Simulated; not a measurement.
# SiGeH+ (singlet): one geometry, many settings, part 2 of 2

Gaussian basis; the settings change from run to run.

## 7. BCCD on UHF/6-31G*

Contents of in.yaml:

```yaml
crystal:
  periodic: [false, false, false]
  atoms:
    - {symbol: Si, position_ang: [0.000000, -0.036792, 1.649022]}
    - {symbol: Ge, position_ang: [0.000000, -0.003695, -0.646339]}
    - {symbol: H, position_ang: [0.000000, 1.291472, 0.631435]}
basis:
  gaussian: {orbitals: "6-31G*"}
total_charge: 1
magnetization: {spin_polarized: true, initial_magnetization: 0}
correlation: {method: bccd, electrons: outside_noble_gas}
scf: {lower_state_search: full}
output: {forces: true}
```

Launch:

```
$ dft run in.yaml --threads 1 --pin off --events-out ev --progress --plain --max-ram 2393MiB
```

The program printed:

```text
Functional definition: HF
  name "HF"
  cite "Fock, Z. Phys. 61, 126 (1930) doi:10.1007/BF01340294"
  parent pbe
  exchange = exact_x
  correlation = 0
507 factors; integrals over basis functions are off by at most 9.4e-4 eV
mean field evaluation 1: about -64331.5521 eV, gradient 7.2e0 eV
mean field evaluation 2: about -64331.5727 eV, gradient 7.2e0 eV
mean field evaluation 4: about -64332.1265 eV, gradient 1.0e0 eV
mean field evaluation 8: about -64332.1656 eV, gradient 1.5e-1 eV
mean field evaluation 16: about -64332.1667 eV, gradient 2.2e-3 eV
mean field evaluation 32: about -64333.3906 eV, gradient 1.7e-2 eV
mean field evaluation 64: about -64332.3470 eV, gradient 2.0e0 eV
mean field evaluation 96: about -64332.5562 eV, gradient 8.3e-5 eV
mean field evaluation 128: about -64332.1667 eV, gradient 2.1e-3 eV
mean field evaluation 160: about -64332.1667 eV, gradient 1.1e-6 eV
mean field evaluation 192: about -64331.9870 eV, gradient 9.8e0 eV
mean field evaluation 224: about -64334.0848 eV, gradient 3.4e-1 eV
mean field evaluation 256: about -64334.1012 eV, gradient 7.0e-2 eV
mean field evaluation 288: about -64333.3906 eV, gradient 5.2e-3 eV
mean field evaluation 320: about -64333.3906 eV, gradient 2.9e-3 eV
mean field evaluation 352: about -64334.1014 eV, gradient 2.0e-2 eV
mean field evaluation 384: about -64333.0846 eV, gradient 1.1e0 eV
mean field evaluation 416: about -64330.9002 eV, gradient 1.2e0 eV
mean field evaluation 448: about -64330.6043 eV, gradient 2.9e0 eV
mean field evaluation 480: about -64329.7913 eV, gradient 6.5e0 eV
mean field evaluation 512: about -64333.3906 eV, gradient 6.7e-4 eV
mean field evaluation 544: about -64330.7852 eV, gradient 1.5e-1 eV
mean field evaluation 576: about -64330.5140 eV, gradient 1.9e-1 eV
mean field evaluation 608: about -64330.4733 eV, gradient 2.2e0 eV
mean field evaluation 640: about -64329.0700 eV, gradient 5.8e-1 eV
mean field evaluation 672: about -64329.9084 eV, gradient 7.0e0 eV
mean field evaluation 704: about -64331.0940 eV, gradient 7.5e-1 eV
mean field evaluation 736: about -64330.7909 eV, gradient 8.3e-2 eV
mean field evaluation 768: about -64327.0174 eV, gradient 1.1e1 eV
mean field evaluation 800: about -64333.3906 eV, gradient 8.1e-3 eV
mean field evaluation 832: about -64333.9351 eV, gradient 3.8e-1 eV
mean field evaluation 864: about -64333.9519 eV, gradient 2.4e-1 eV
mean field evaluation 896: about -64333.9139 eV, gradient 7.3e-4 eV
mean field evaluation 928: about -64333.9241 eV, gradient 2.9e-1 eV
mean field evaluation 960: about -64334.1010 eV, gradient 2.5e-2 eV
mean field evaluation 992: about -64334.1013 eV, gradient 1.3e-2 eV
mean field evaluation 1024: about -64333.3904 eV, gradient 3.7e-2 eV
mean field evaluation 1056: about -64333.3904 eV, gradient 3.7e-2 eV
mean field evaluation 1088: about -64329.8855 eV, gradient 7.8e0 eV
mean field evaluation 1120: about -64333.9139 eV, gradient 9.5e-2 eV
mean field evaluation 1152: about -64327.4986 eV, gradient 4.7e0 eV
mean field evaluation 1184: about -64330.7922 eV, gradient 2.6e-3 eV
mean field evaluation 1216: about -64330.5429 eV, gradient 2.8e-3 eV
mean field evaluation 1248: about -64331.1028 eV, gradient 4.4e-4 eV
mean field evaluation 1280: about -64332.3474 eV, gradient 9.0e-1 eV
mean field evaluation 1312: about -64330.7051 eV, gradient 1.0e-1 eV
mean field evaluation 1344: about -64331.6978 eV, gradient 3.5e0 eV
mean field evaluation 1376: about -64332.1667 eV, gradient 6.6e-6 eV
mean field evaluation 1408: about -64332.5562 eV, gradient 7.6e-6 eV
mean field -64334.10142492 eV, -2364.2346201455 hartree, gradient 7.3e-7 eV, S^2 1.078197; 21 other end points of the search recorded, 0 dependent functions left out
determinant -64334.10142492 eV, -2364.2346201455 hartree, with singles and doubles -64337.98097275 eV, -2364.3771908989 hartree
determinant -64333.91387934 eV, -2364.2277279725 hartree, with singles and doubles -64337.95698686 eV, -2364.3763094334 hartree
determinant -64332.55617034 eV, -2364.1778330872 hartree, with singles and doubles -64337.10524662 eV, -2364.3450085571 hartree
determinant -64331.10279501 eV, -2364.1244225289 hartree, with singles and doubles -64335.04609224 eV, -2364.2693360293 hartree
determinant -64330.79216983 eV, -2364.1130072642 hartree, with singles and doubles -64334.85813156 eV, -2364.2624286018 hartree
determinant -64330.70544816 eV, -2364.1098203016 hartree, with singles and doubles -64334.63505673 eV, -2364.2542307531 hartree
determinant -64334.10142492 eV, -2364.2346201455 hartree, with singles and doubles -64337.98588840 eV, -2364.3773715455 hartree
determinant -64333.91387934 eV, -2364.2277279725 hartree, with singles and doubles -64337.96064534 eV, -2364.3764438802 hartree
19 core orbitals not correlated: weight in the atoms' cores, before any rotation towards them, 1.000 or more for the frozen orbitals, at most 0.000 for the correlated occupied ones
reference -64334.10142492 eV, -2364.2346201455 hartree; 4, 4 occupied and 33, 33 virtual orbitals, 507 factors
second order -2.91217518 eV of doubles, -0.00000000 eV of singles
cycle   1  -3.87694800 eV  change    7.5e-3 eV  update   9.5e-3
cycle   2  -3.87276436 eV  change    4.2e-3 eV  update   4.1e-3
cycle   3  -3.87104906 eV  change    1.7e-3 eV  update   2.7e-3
cycle   4  -3.87324974 eV  change   -2.2e-3 eV  update   1.7e-3
cycle   5  -3.87492897 eV  change   -1.7e-3 eV  update   1.2e-3
cycle   6  -3.87535641 eV  change   -4.3e-4 eV  update   7.8e-4
cycle   7  -3.87541693 eV  change   -6.1e-5 eV  update   4.3e-4
cycle   8  -3.87545581 eV  change   -3.9e-5 eV  update   2.5e-4
cycle   9  -3.87545227 eV  change    3.5e-6 eV  update   1.8e-4
cycle  10  -3.87543335 eV  change    1.9e-5 eV  update   1.3e-4
cycle  11  -3.87539693 eV  change    3.6e-5 eV  update   7.8e-5
cycle  12  -3.87539046 eV  change    6.5e-6 eV  update   4.5e-5
cycle  13  -3.87537596 eV  change    1.4e-5 eV  update   2.7e-5
cycle  14  -3.87537087 eV  change    5.1e-6 eV  update   1.4e-5
cycle  15  -3.87536660 eV  change    4.3e-6 eV  update   6.5e-6
cycle  16  -3.87536694 eV  change   -3.3e-7 eV  update   3.1e-6
cycle  17  -3.87536734 eV  change   -4.0e-7 eV  update   1.6e-6
cycle  18  -3.87536759 eV  change   -2.5e-7 eV  update   9.9e-7
cycle  19  -3.87536736 eV  change    2.3e-7 eV  update   6.3e-7
cycle  20  -3.87536740 eV  change   -3.7e-8 eV  update   3.9e-7
cycle  21  -3.87536725 eV  change    1.5e-7 eV  update   2.8e-7
cycle  22  -3.87536724 eV  change    6.3e-9 eV  update   2.3e-7
cycle  23  -3.87536726 eV  change   -1.4e-8 eV  update   2.0e-7
cycle  24  -3.87536725 eV  change    1.3e-8 eV  update   1.8e-7
cycle   1  -3.87536726 eV  update   2.1e-7
cycle   2  -3.87536727 eV  change   -5.6e-9 eV  update   1.8e-7
cycle   3  -3.87536726 eV  change    6.8e-9 eV  update   1.8e-7
cycle   4  -3.87536721 eV  change    5.3e-8 eV  update   1.7e-7
cycle   5  -3.87536717 eV  change    4.0e-8 eV  update   1.5e-7
cycle   6  -3.87536714 eV  change    3.2e-8 eV  update   1.2e-7
WARN: the results are in doubt because among natural orbitals full CI differs from the method by +0.260 eV
the calculation of the forces begins
Total energy: -64337.97679205 eV, -2364.3770372609 hartree
Atom 0 at     0.000000    -0.036792     1.649022 Å, force     0.000000    -0.045149     0.995695 eV/Å
Atom 1 at     0.000000    -0.003695    -0.646339 Å, force     0.000000    -0.173963    -1.157295 eV/Å
Atom 2 at     0.000000     1.291472     0.631435 Å, force    -0.000000     0.219112     0.161600 eV/Å
Dipole moment:     0.000001     0.004249     0.360622 e Å
In doubt: among natural orbitals full CI differs from the method by +0.260 eV
```

It took 27 s on 1 thread of Arm Neoverse V1, shared host.

From the report: ⟨S²⟩ of the determinant 1.078 (pure singlet: 0.00); correlation -3.8754 eV; largest double amplitude 0.12. The determinant is far from a pure spin state, so its energy mixes those of several spin states (harmless only where they are near-degenerate, as at dissociation). The program marks this result as in doubt; its last lines say why.

## 8. All runs side by side

 † marks a result that the program doubts.

```
                                                                level         correlated  functions  energy (eV)    time
                                                          HF/def2-SVP                            55  -64331.9094  0.84 s
                                                  NEVPT2(8,5)/cc-pVDZ            valence         50  -64344.3990   1.4 s
                                                  CCSD on RHF/pcseg-2  outside noble gas         91  -64347.3252     5 s
MRCISD+Q(6,6)/cc-pVDZ (mean of several states, beside a point charge)  outside noble gas         50  -64343.7102   6.5 s
                                   HF/cc-pVDZ (beside a point charge)                            50  -64340.2050   3.2 s
                                                 BCCD on UHF/6-31G* †  outside noble gas         56  -64337.9768    27 s
```

## 9. Summary of results

This closing draws on all 2 parts.

```
quantity                       value
    runs                           6
quickest         HF/def2-SVP, 0.84 s
 slowest  BCCD on UHF/6-31G* †, 27 s
```

**Reading.** Total energies in different bases, with other cores or another treatment of relativity can't be set against each other. BCCD on UHF/6-31G* † took 32 times as long as HF/def2-SVP; the jobs differ in more than the method.
